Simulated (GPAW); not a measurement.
Crystal: Sn3Se.

```
CELL_PARAMETERS angstrom
4.74188 0.00000 0.00000
0.00000 4.74188 0.00000
0.00000 0.00000 4.74188
ATOMIC_POSITIONS crystal
Sn 0.50000 0.50000 0.00000
Sn 0.50000 0.00000 0.50000
Sn 0.00000 0.50000 0.50000
Se 0.00000 0.00000 0.00000
```

The cell comes from a database or a generator and needn't be the stable form of this composition.

```yaml
Program: GPAW 26.7.0
Task: relaxation of cell and atoms
Functional: PBEsol
Dispersion: D3(BJ)
Potentials_or_basis: PAW data sets generated in the run's folder for this functional
Cutoff: 600 eV
Basis: pw
k_mesh: 6 × 6 × 6
Occupations: fermi-dirac, width 0.05 eV
Spin: no spin polarisation
```

At the start: pressure -5.1 GPa; volume 26.66 Å³/atom.

Where does the relaxation end?

Over 4 steps the energy falls by 46.3 meV/atom and the volume is 23.99 Å³/atom (-10.0 %); space group Pm-3m (No. 221, to 0.05 Å).

The path:
```tsv
step	energy change (eV)	largest force (eV/Å)	pressure (GPa)	volume (Å³)
1	0.0000	0.0000	-5.12	106.62
2	-0.0298	0.0000	-4.77	105.65
3	-0.1835	0.0000	0.64	94.86
4	-0.1853	0.0000	-0.07	95.97
```

Final structure:
```yaml
crystal:
  lattice:
    - [4.57838, 0.00000, 0.00000]
    - [0.00000, 4.57838, 0.00000]
    - [0.00000, 0.00000, 4.57838]
  atoms:
    - { symbol: Sn, position: [0.50000, 0.50000, 0.00000] }
    - { symbol: Sn, position: [0.50000, 0.00000, 0.50000] }
    - { symbol: Sn, position: [0.00000, 0.50000, 0.50000] }
    - { symbol: Se, position: [0.00000, 0.00000, 0.00000] }
```

Caveat: the real-space grid changes only in steps as the cell moves; pairwise dispersion overbinds metals, which lowers pressure and volume.

Time and hardware: the PBEsol+D3(BJ) cell relaxation behind this (4 atoms in its input) took 3.2 min (wall time) on one thread of Arm Neoverse V1. The host was shared with other jobs.
